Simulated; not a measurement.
# Se: response to strain

Se is deformed so: equal xx and yy strain of -2 %. What stress and forces result, by LAPW, PAW and all-electron datasets made for the crystal?

Method: DFT PBE, scalar-relativistic.

## (1) The system as given

Symmetry: R-3, No. 148, trigonal system. Conventional cell: a = 11.362 Å, b = 11.362 Å, c = 4.429 Å, α = 90.00°, β = 90.00°, γ = 120.00°. Se (site symmetry 1) is surrounded by 2 Se at 2.36 Å.

As a file:

```cif
data_structure
_symmetry_space_group_name_H-M 'P 1'
_symmetry_Int_Tables_number 1
_cell_length_a 6.7239
_cell_length_b 6.7239
_cell_length_c 6.7239
_cell_angle_alpha 115.321
_cell_angle_beta 115.321
_cell_angle_gamma 115.321
_cell_volume 165.05
loop_
_atom_site_label
_atom_site_type_symbol
_atom_site_fract_x
_atom_site_fract_y
_atom_site_fract_z
_atom_site_occupancy
Se1 Se 0.28066 0.16251 0.91818 1
Se2 Se 0.91818 0.28066 0.16251 1
Se3 Se 0.16251 0.91818 0.28066 1
Se4 Se 0.71934 0.83749 0.08182 1
Se5 Se 0.08182 0.71934 0.83749 1
Se6 Se 0.83749 0.08182 0.71934 1
```

Atoms are numbered in the order of the input: Se1, Se2, Se3, Se4, Se5, Se6.

## (2) The deformed structure

Space group R-3 before, R-3 after.

## (3) All-electron LAPW

File input.yaml:

```yaml
crystal:
  lattice:
    - [5.5673798647, 3.2143282635, 1.47633]
    - [-5.5673798647, 3.2143282635, 1.47633]
    - [0.0, -6.4286565271, 1.47633]
  atoms:
    - { symbol: Se, position: [0.28066, 0.16251, 0.91818] }
    - { symbol: Se, position: [0.91818, 0.28066, 0.16251] }
    - { symbol: Se, position: [0.16251, 0.91818, 0.28066] }
    - { symbol: Se, position: [0.71934, 0.83749, 0.08182] }
    - { symbol: Se, position: [0.08182, 0.71934, 0.83749] }
    - { symbol: Se, position: [0.83749, 0.08182, 0.71934] }
kpoints:
  mp_grid: { grid: [6, 6, 6] }
  band_path:
    path:
      - [0.0, 0.0, 0.0]
      - [0.5, 0.0, 0.0]
      - [0.5, -0.5, 0.5]
      - [0.2018255591, -0.7981744409, 0.2018255591]
      - [0.2018255591, 0.2018255591, 0.2018255591]
      - [0.0, 0.0, 0.0]
      - [0.5, -0.5, 0.0]
    npoints: 5
scf:
  occupations: { method: fermi_dirac, width: 0.01 }
hamiltonian:
  xc: pbe
  pseudopotentials: { kind: all_electron, lapw: { basis_error: 0.001 } }
output:
  forces: true
  stress: true
  eigenvalues: true
```

Launch:

```sh
dft run input.yaml --threads 2 --pin off --max-ram 6144MiB --backend cpu --events-out ev --progress --plain --runs-dir out
```

Output:

```text
LAPW: plane waves up to 9.540 Å⁻¹, error target 1.0e-3 eV per atom; small_component_spin mean_spin; Se in spheres of 1.159 Å, 24 of its electrons in bands, Dirac shells []
Engine: dft
Pseudopotentials: kind: all_electron
Pseudopotential: Se, LAPW, valence charge 24, Koelling and Harmon's equation, gaussian nucleus
Functional definition: PBE
  parameter kappa = 0.804
  parameter beta = 0.06672455060314922
  exchange = pbe_x(kappa = kappa, mu = beta*pi^2/3)
  correlation = pbe_c(beta = beta)
Crystal: 6 atoms, lattice volume = 158.517 Å³
Basis set: ecut = 346.7617924724555 eV, 2315 PW (Γ), FFT grids on a1+a2+a3, a2, a3, exchange–correlation at level 2
Bands: 87, of which v1, the nominal top of the filled ones, is band 72 counted from 1 (71 counted from 0)
Symmetry: 6 space group operations
Space group: R-3 (ITA 148), of the structure as read, at distance tolerance 5.4e-5 Å
k-points: 40 of 216
Non-local potential: Se, projectors of the file, none
Initial density: superposition of atomic densities (chi_scale 0.1, normalization cell)
Initial wavefunctions: plane waves of lowest kinetic energy (no species holds an atomic orbital)
Functional: x = pbe(κ = 0.804, μ = 0.2195149727645171), c = pbe(β = 0.06672455060314922)
iter 1 solved again at ethr=4.48e-4 eV; its pass at ethr=1.00e-1 eV (dr2=6.45e-1 eV) is discarded
SCF iter   1: F=—  HF=-396753.692475 eV  |F-HF|=—  |Δ(HF+E_count)|=         —  Δρ=2.30e-2  dr2=6.44e-1  ethr=4.48e-4  ⟨swp⟩=2.2  Hψ=21633  notcnv=0
preconditioner: auto → Resta (q_TF=auto, 2.685 Å⁻¹)  ε∞=3.1  [insulator: Δε(μ)=1.567 eV  Ē_g=12.253 eV  σ=0.010 eV  W_gap=1.00  n_scr=42 (ndim 8)  ℏωp=17.7 eV  f_vac=0.186  D(μ)=0.00/eV (n_scr^D=0)  ε∞_Penn≈3.1]
SCF iter   2: F=—  HF=-396753.539525 eV  |F-HF|=—  |Δ(HF+E_count)|=   1.53e-1  Δρ=1.30e-2  dr2=2.24e-1  ethr=4.47e-4  ⟨swp⟩=2.0  Hψ=10080  notcnv=0
iter 3 solved again at ethr=3.85e-6 eV; its pass at ethr=1.56e-4 eV (dr2=5.54e-3 eV) is discarded
SCF iter   3: F=—  HF=-396753.496885 eV  |F-HF|=—  |Δ(HF+E_count)|=   4.26e-2  Δρ=1.81e-3  dr2=5.51e-3  ethr=3.85e-6  ⟨swp⟩=2.0  Hψ=17590  notcnv=0
SCF iter   4: F=—  HF=-396753.504071 eV  |F-HF|=—  |Δ(HF+E_count)|=         —  Δρ=5.97e-4  dr2=7.72e-4  ethr=3.83e-6  ⟨swp⟩=2.0  Hψ=10080  notcnv=0
the basis was enlarged: its passes take 1.1 MiB over the memory plan, 2 of 2 planned eigensolver slots
SCF iter   5: F=—  HF=-396753.503844 eV  |F-HF|=—  |Δ(HF+E_count)|=   2.27e-4  Δρ=1.92e-4  dr2=6.66e-5  ethr=5.36e-7  ⟨swp⟩=3.0  Hψ=10551  notcnv=0
SCF iter   6: F=—  HF=-396753.503895 eV  |F-HF|=—  |Δ(HF+E_count)|=   5.07e-5  Δρ=7.75e-5  dr2=1.08e-5  ethr=4.62e-8  ⟨swp⟩=3.0  Hψ=10017  notcnv=0
SCF iter   7: F=—  HF=-396753.503901 eV  |F-HF|=—  |Δ(HF+E_count)|=   6.45e-6  Δρ=3.98e-5  dr2=2.93e-6  ethr=7.52e-9  ⟨swp⟩=3.0  Hψ=9949  notcnv=0
SCF iter   8: F=—  HF=-396753.503907 eV  |F-HF|=—  |Δ(HF+E_count)|=   5.34e-6  Δρ=1.26e-5  dr2=3.32e-7  ethr=2.04e-9  ⟨swp⟩=3.0  Hψ=10127  notcnv=0
SCF iter   9: F=-396753.503907 eV  HF=-396753.503907 eV  |F-HF|=2.71e-8  |Δ(HF+E_count)|=   5.93e-7  Δρ=2.51e-6  dr2=1.96e-8  ethr=2.30e-10  ⟨swp⟩=3.0  Hψ=10175  notcnv=0
SCF 1 converged in 9 iterations: F = -396753.503907 eV  dr2 = 1.96e-8
NSCF: frozen V_eff on 31 k-points
SCF converged after 9 iterations
Free energy (F): -396753.503907 eV
Harris-Foulkes:  -396753.503907 eV  (|F-HF|=2.71e-8)
Internal energy: -396753.503907 eV  (E = F + TS)
E sigma→0 (E₀):  -396753.503907 eV
Fermi energy:    8.256298 eV
--- Per-component energies (eV) ---
  E_band       = -9823.360501
  E_kinetic    = 406172.386576
  E_xc         = -14373.202632
  E_electrostatic = -788552.687852  (all electrons and nuclei)
  E_smearing   = -0.000000  (= −TS)
  E_closure    = 0.000000  (closes the sum)
  E_atoms      = -396733.032044  (free atoms, spherical and without spin; not in F)
  Σ components = -396753.503907   (vs F -396753.503907, Δ=0.00e0)
  Basis errors (estimates in eV, not in F): energy 5.3e-4 per atom: plane waves 4.9e-4 (2.8e-4 summed), levels above the bands 0.0e0, relativity 4.3e-8, radial functions 4.0e-5, core shells 8.6e-10; eigenvalues (radial functions only) 6.6e-7; not estimated: angular momenta, meshes, grids; target (lapw.basis_error) 1.0e-3; muffin-tin radii Se 1.159 Å
--- Forces (eV/Å), atoms counted from 1 ---
  atom   1  Se     0.28410462     0.76297495     0.67449603
  atom   2  Se    -0.80280800    -0.13544566     0.67449603
  atom   3  Se     0.51870338    -0.62752929     0.67449603
  atom   4  Se    -0.28410462    -0.76297495    -0.67449603
  atom   5  Se     0.80280800     0.13544566    -0.67449603
  atom   6  Se    -0.51870338     0.62752929    -0.67449603
  max |Σ_I F_I| component: 3.33e-16 eV/Å
--- Stress (GPa, compression-positive) ---
        6.576567      -0.000000       0.000000
       -0.000000       6.576567       0.000000
       -0.000000       0.000000       4.146070
  P = ⅓ Tr σ = 5.7664 GPa (57.664 kbar)
--- Band table (eV; the first three rows and the last of 40) ---
  k-point 0: bands = ["-200.6472", "-200.6470", "-200.6470", "-200.6467", "-200.6467", "-200.6465", "-140.2307", "-140.2296", "-140.2296", "-140.2274", "-140.2274", "-140.2262", "-140.1716", "-140.1708", "-140.1708", "-140.1693", "-140.1693", "-140.1686", "-139.9415", "-139.9415", "-139.9415", "-139.9414", "-139.9414", "-139.9413", "-40.5353", "-40.5083", "-40.5083", "-40.4718", "-40.4711", "-40.4711", "-40.4515", "-40.4515", "-40.4476", "-40.4305", "-40.4305", "-40.3936", "-40.2827", "-40.2801", "-40.2801", "-40.2768", "-40.2768", "-40.2768", "-40.2367", "-40.2354", "-40.2354", "-40.2325", "-40.2325", "-40.2310", "-40.2130", "-40.1965", "-40.1965", "-40.1763", "-40.1763", "-40.1686", "-8.5084", "-6.6499", "-6.6499", "-4.2780", "-4.2780", "-2.4919", "1.7249", "2.5243", "3.0444", "3.0444", "4.8306", "4.8306", "5.3015", "6.2001", "6.8276", "6.8276", "6.8844", "6.8844", "9.5657", "9.5657", "10.4618", "10.5139", "10.5139", "10.6960", "14.0680", "14.2053", "14.2053", "14.5072", "14.5072", "14.8924", "15.3267", "16.9855", "17.3323"]
  k-point 1: bands = ["-200.6472", "-200.6470", "-200.6470", "-200.6467", "-200.6467", "-200.6465", "-140.2307", "-140.2296", "-140.2296", "-140.2274", "-140.2274", "-140.2262", "-140.1716", "-140.1708", "-140.1708", "-140.1693", "-140.1693", "-140.1686", "-139.9415", "-139.9415", "-139.9415", "-139.9414", "-139.9414", "-139.9413", "-40.5354", "-40.5083", "-40.5081", "-40.4719", "-40.4711", "-40.4710", "-40.4515", "-40.4515", "-40.4475", "-40.4307", "-40.4305", "-40.3935", "-40.2827", "-40.2801", "-40.2801", "-40.2768", "-40.2768", "-40.2768", "-40.2366", "-40.2355", "-40.2354", "-40.2325", "-40.2325", "-40.2310", "-40.2130", "-40.1966", "-40.1964", "-40.1764", "-40.1762", "-40.1687", "-8.4321", "-6.7085", "-6.6590", "-4.2856", "-4.1797", "-2.5265", "1.8492", "2.4365", "2.7836", "2.9234", "4.4738", "4.8303", "4.9188", "6.5072", "6.6544", "6.7314", "7.1176", "7.2329", "9.2840", "9.5143", "10.0917", "10.6288", "10.7290", "11.1142", "13.7240", "14.1886", "14.4524", "14.6495", "15.0141", "15.3734", "16.4073", "16.5728", "17.1285"]
  k-point 2: bands = ["-200.6472", "-200.6470", "-200.6470", "-200.6467", "-200.6467", "-200.6465", "-140.2307", "-140.2296", "-140.2296", "-140.2274", "-140.2274", "-140.2262", "-140.1716", "-140.1708", "-140.1708", "-140.1693", "-140.1693", "-140.1686", "-139.9415", "-139.9415", "-139.9415", "-139.9414", "-139.9414", "-139.9413", "-40.5356", "-40.5081", "-40.5077", "-40.4719", "-40.4712", "-40.4710", "-40.4516", "-40.4515", "-40.4474", "-40.4310", "-40.4306", "-40.3933", "-40.2827", "-40.2802", "-40.2800", "-40.2768", "-40.2768", "-40.2767", "-40.2366", "-40.2356", "-40.2354", "-40.2325", "-40.2324", "-40.2311", "-40.2130", "-40.1968", "-40.1962", "-40.1764", "-40.1758", "-40.1691", "-8.2590", "-6.8368", "-6.6782", "-4.2978", "-3.9765", "-2.6399", "1.9174", "2.2738", "2.7820", "2.9047", "3.6719", "4.5348", "4.6700", "6.1339", "6.7107", "6.8035", "7.1640", "7.2409", "9.5082", "9.5898", "9.9157", "10.7863", "10.8822", "11.3693", "14.0785", "14.3228", "14.8528", "15.1413", "16.2152", "16.4962", "16.7498", "17.1298", "17.5527"]
  k-point 39: bands = ["-200.6472", "-200.6470", "-200.6470", "-200.6467", "-200.6467", "-200.6465", "-140.2307", "-140.2296", "-140.2296", "-140.2274", "-140.2274", "-140.2262", "-140.1716", "-140.1708", "-140.1708", "-140.1693", "-140.1693", "-140.1686", "-139.9415", "-139.9415", "-139.9415", "-139.9414", "-139.9414", "-139.9413", "-40.5354", "-40.5080", "-40.5080", "-40.4717", "-40.4713", "-40.4713", "-40.4515", "-40.4515", "-40.4474", "-40.4305", "-40.4305", "-40.3939", "-40.2825", "-40.2803", "-40.2803", "-40.2768", "-40.2768", "-40.2767", "-40.2368", "-40.2353", "-40.2353", "-40.2325", "-40.2325", "-40.2311", "-40.2139", "-40.1958", "-40.1958", "-40.1760", "-40.1760", "-40.1698", "-7.9843", "-6.9173", "-6.9173", "-4.3448", "-4.3448", "-1.8780", "2.0815", "2.4946", "2.4946", "3.4116", "3.8986", "3.8986", "4.1563", "6.0504", "6.0504", "6.2984", "6.2984", "7.5560", "9.1917", "9.1917", "9.5442", "11.3169", "12.1227", "12.1227", "14.5757", "14.5757", "15.4578", "16.4727", "16.7633", "17.4449", "17.4449", "17.4865", "17.4865"]
```

It took 2.3 min on 2 threads of Arm Neoverse V1, shared host; peak memory 1 GiB.

Result: pressure 5.77 GPa; gap 1.41 eV, indirect from T to P0–P2; largest force 1.057 eV/Å.

## (4) PAW on the default files

Edit input.yaml of step 3 so:

```diff
@@ -14,12 +14,2 @@
   mp_grid: { grid: [6, 6, 6] }
-  band_path:
-    path:
-      - [0.0, 0.0, 0.0]
-      - [0.5, 0.0, 0.0]
-      - [0.5, -0.5, 0.5]
-      - [0.2018255591, -0.7981744409, 0.2018255591]
-      - [0.2018255591, 0.2018255591, 0.2018255591]
-      - [0.0, 0.0, 0.0]
-      - [0.5, -0.5, 0.0]
-    npoints: 5
 scf:
@@ -28,3 +18,3 @@
   xc: pbe
-  pseudopotentials: { kind: all_electron, lapw: { basis_error: 0.001 } }
+  pseudopotentials: { kind: paw }
 output:
@@ -33 +23,2 @@
   eigenvalues: true
+  efg: { contact_densities: true }
```

Launch:

```sh
dft run input.yaml --threads 2 --pin off --max-ram 6144MiB --backend cpu --events-out ev --progress --plain --runs-dir out
```

Output:

```text
[... 1 set-up line as earlier in the session ...]
Pseudopotentials: kind: paw
Pseudopotential: Se, paw, valence charge 16, recommended cutoff 420 eV (normal)
[... 5 set-up lines as earlier in the session ...]
Crystal: 6 atoms, lattice volume = 158.517 Å³
Basis set: ecut = 420 eV, 3071 PW (Γ), exchange–correlation on 90×90×90 points (8 copies of the dense FFT grid, shifted against one another)
Bands: 58, of which v1, the nominal top of the filled ones, is band 48 counted from 1 (47 counted from 0)
[... 2 set-up lines as earlier in the session ...]
k-points: 40 of 216
Non-local potential: Se, projectors of the file, l = 0: 2, l = 1: 2, l = 2: 3, l = 3: 1
PAW form: soft (Blöchl's): semilocal exchange-correlation on the pseudo side does not see the compensation charge
PAW one-centre angular grid: Se, 590 points (default); XC on 64 Gauss nodes
Initial density: superposition of atomic densities (neutral atoms: chi_scale 0, normalization atom), corrected by the library's trained network
Initial wavefunctions: pseudopotential atomic-orbital guess
[... 1 set-up line as earlier in the session ...]
SCF iter   1: F=—  HF=-32813.966228 eV  |F-HF|=—  |Δ(HF+E_count)|=         —  Δρ=2.02e-3  dr2=4.35e-3  ethr=1.77e-3  ⟨swp⟩=6.1  Hψ=8598  notcnv=0  defer=1
preconditioner: auto → Resta (q_TF=auto, 2.510 Å⁻¹)  ε∞=3.7  [insulator: Δε(μ)=1.410 eV  Ē_g=10.734 eV  σ=0.010 eV  W_gap=1.00  n_scr=42 (ndim 8)  ℏωp=17.7 eV  f_vac=0.084  D(μ)=0.00/eV (n_scr^D=0)  ε∞_Penn≈3.7]
SCF iter   2: F=—  HF=-32813.966580 eV  |F-HF|=—  |Δ(HF+E_count)|=   3.52e-4  Δρ=1.09e-3  dr2=1.07e-3  ethr=4.53e-6  ⟨swp⟩=3.0  Hψ=4818  notcnv=0  defer=160
SCF iter   3: F=—  HF=-32813.967487 eV  |F-HF|=—  |Δ(HF+E_count)|=   9.07e-4  Δρ=2.15e-4  dr2=5.28e-5  ethr=1.11e-6  ⟨swp⟩=2.0  Hψ=3120  notcnv=0  defer=40
automatic band count: iteration 3 solves 55 bands in place of 58: the levels show a gap, and the empty bands left out lie too high to hold charge; the band table lists the bands solved (type scf.n_extra_bands for more)
SCF iter   4: F=—  HF=-32813.967540 eV  |F-HF|=—  |Δ(HF+E_count)|=   5.28e-5  Δρ=7.77e-5  dr2=1.07e-5  ethr=5.50e-8  ⟨swp⟩=2.0  Hψ=4080  notcnv=0  defer=40
SCF iter   5: F=—  HF=-32813.967557 eV  |F-HF|=—  |Δ(HF+E_count)|=   1.70e-5  Δρ=2.44e-5  dr2=1.40e-6  ethr=1.11e-8  ⟨swp⟩=2.0  Hψ=2880  notcnv=0  defer=40
SCF iter   6: F=-32813.967559 eV  HF=-32813.967559 eV  |F-HF|=1.22e-7  |Δ(HF+E_count)|=   2.19e-6  Δρ=6.15e-6  dr2=8.08e-8  ethr=1.04e-10  ⟨swp⟩=6.9  Hψ=9461  notcnv=0
SCF 1 converged in 6 iterations: F = -32813.967559 eV  dr2 = 8.08e-8
SCF converged after 6 iterations
Free energy (F): -32813.967559 eV
Harris-Foulkes:  -32813.967559 eV  (|F-HF|=1.22e-7)
Internal energy: -32813.967559 eV  (E = F + TS)
E sigma→0 (E₀):  -32813.967559 eV
Fermi energy:    7.708508 eV
--- Per-component energies (eV) ---
  E_band       = -2423.572459
  E_kinetic    = 709.512860
  E_local      = -15548.396216  (includes V_loc(G=0)·N_el)
  E_nonlocal   = -3567.021382
  E_hartree    = 7631.609978
  E_xc         = -624.278626
  E_vxc        = -587.553004  (∫ρ·V_xc dr)
  E_paw        = -11471.376268  (= ΣΔE_a)
  E_vpaw       = 1306.656016  (= ΣTr[D̂ρ^β])
  E_aug_tail   = -0.003559  (compensation charges beyond the density's cutoff)
  E_ewald      = -9944.014346
  E_smearing   = -0.000000  (= −TS)
  E_closure    = 0.000000  (closes the sum)
  Σ components = -32813.967559   (vs F -32813.967559, Δ=0.00e0)
--- Forces (eV/Å), atoms counted from 1 ---
  atom   1  Se     0.28579126     0.76668823     0.67992074
  atom   2  Se    -0.80686711    -0.13584162     0.67992074
  atom   3  Se     0.52107585    -0.63084660     0.67992074
  atom   4  Se    -0.28579126    -0.76668823    -0.67992074
  atom   5  Se     0.80686711     0.13584162    -0.67992074
  atom   6  Se    -0.52107585     0.63084660    -0.67992074
  max |Σ_I F_I| component: 1.11e-16 eV/Å
--- Stress (GPa, compression-positive) ---
        6.587832      -0.000002      -0.000000
        0.000002       6.587832       0.000000
        0.000000       0.000000       4.156587
  P = ⅓ Tr σ = 5.7774 GPa (57.774 kbar)
--- PAW observables at the nuclei: V_zz in 10²¹ V/m², potentials from the cell's mean, atoms counted from 1 ---
  atom   1  Se V_zz =   -56.114677   η = 0.3056   by run symmetry: allowed
            electrostatic potential = -4708.050318 V   contact ρ = 262900.174082 e/Å³
  atom   2  Se V_zz =   -56.114677   η = 0.3056   by run symmetry: allowed
            electrostatic potential = -4708.050318 V   contact ρ = 262900.174083 e/Å³
  atom   3  Se V_zz =   -56.114677   η = 0.3056   by run symmetry: allowed
            electrostatic potential = -4708.050318 V   contact ρ = 262900.174082 e/Å³
  atom   4  Se V_zz =   -56.114677   η = 0.3056   by run symmetry: allowed
            electrostatic potential = -4708.050318 V   contact ρ = 262900.174082 e/Å³
  atom   5  Se V_zz =   -56.114677   η = 0.3056   by run symmetry: allowed
            electrostatic potential = -4708.050318 V   contact ρ = 262900.174083 e/Å³
  atom   6  Se V_zz =   -56.114677   η = 0.3056   by run symmetry: allowed
            electrostatic potential = -4708.050318 V   contact ρ = 262900.174082 e/Å³
--- Band table (eV; the first three rows and the last of 40) ---
  k-point 0: bands = ["-41.0891", "-41.0619", "-41.0619", "-41.0254", "-41.0245", "-41.0245", "-41.0048", "-41.0048", "-41.0010", "-40.9836", "-40.9836", "-40.9472", "-40.8169", "-40.8143", "-40.8143", "-40.8111", "-40.8111", "-40.8110", "-40.7665", "-40.7652", "-40.7652", "-40.7624", "-40.7624", "-40.7609", "-40.7380", "-40.7220", "-40.7220", "-40.7015", "-40.7015", "-40.6934", "-9.0600", "-7.2010", "-7.2010", "-4.8262", "-4.8262", "-3.0362", "1.1769", "1.9730", "2.4971", "2.4971", "4.2847", "4.2847", "4.7562", "5.6560", "6.2818", "6.2818", "6.3406", "6.3406", "9.0138", "9.0138", "9.9070", "9.9637", "9.9637", "10.1467", "13.5225"]
  k-point 1: bands = ["-41.0893", "-41.0618", "-41.0616", "-41.0254", "-41.0245", "-41.0245", "-41.0049", "-41.0048", "-41.0010", "-40.9838", "-40.9837", "-40.9471", "-40.8169", "-40.8144", "-40.8143", "-40.8111", "-40.8111", "-40.8109", "-40.7665", "-40.7653", "-40.7652", "-40.7624", "-40.7623", "-40.7609", "-40.7380", "-40.7222", "-40.7219", "-40.7015", "-40.7014", "-40.6936", "-8.9837", "-7.2595", "-7.2101", "-4.8336", "-4.7279", "-3.0709", "1.3011", "1.8858", "2.2358", "2.3761", "3.9276", "4.2843", "4.3733", "5.9621", "6.1092", "6.1876", "6.5732", "6.6887", "8.7314", "8.9627", "9.5401", "10.0782", "10.1786", "10.5640", "13.1769"]
  k-point 2: bands = ["-41.0895", "-41.0617", "-41.0612", "-41.0255", "-41.0246", "-41.0244", "-41.0049", "-41.0049", "-41.0009", "-40.9842", "-40.9837", "-40.9469", "-40.8169", "-40.8145", "-40.8143", "-40.8112", "-40.8111", "-40.8109", "-40.7665", "-40.7654", "-40.7652", "-40.7623", "-40.7622", "-40.7609", "-40.7380", "-40.7224", "-40.7217", "-40.7015", "-40.7010", "-40.6939", "-8.8109", "-7.3877", "-7.2292", "-4.8456", "-4.5248", "-3.1843", "1.3697", "1.7232", "2.2342", "2.3572", "3.1252", "3.9893", "4.1237", "5.5885", "6.1651", "6.2590", "6.6208", "6.6965", "8.9568", "9.0383", "9.3642", "10.2360", "10.3321", "10.8201", "13.5316"]
  k-point 39: bands = ["-41.0893", "-41.0616", "-41.0616", "-41.0253", "-41.0247", "-41.0247", "-41.0048", "-41.0048", "-41.0009", "-40.9837", "-40.9837", "-40.9475", "-40.8166", "-40.8145", "-40.8145", "-40.8111", "-40.8111", "-40.8108", "-40.7667", "-40.7651", "-40.7651", "-40.7623", "-40.7623", "-40.7609", "-40.7389", "-40.7213", "-40.7213", "-40.7012", "-40.7012", "-40.6946", "-8.5366", "-7.4682", "-7.4682", "-4.8921", "-4.8921", "-2.4223", "1.5306", "1.9456", "1.9456", "2.8654", "3.3519", "3.3519", "3.6096", "5.5058", "5.5058", "5.7532", "5.7532", "7.0128", "8.6405", "8.6405", "8.9956", "10.7680", "11.5733", "11.5733", "14.0280"]
```

Wall time 10 s (2 threads of Arm Neoverse V1, shared host); peak memory 0.59 GiB.

Result: pressure 5.78 GPa; gap on the k mesh 1.41 eV; largest force 1.064 eV/Å; Vzz Se1 -56.1 (η = 0.31) (10²¹ V/m²).

(Part 1 of 2 ends here.)
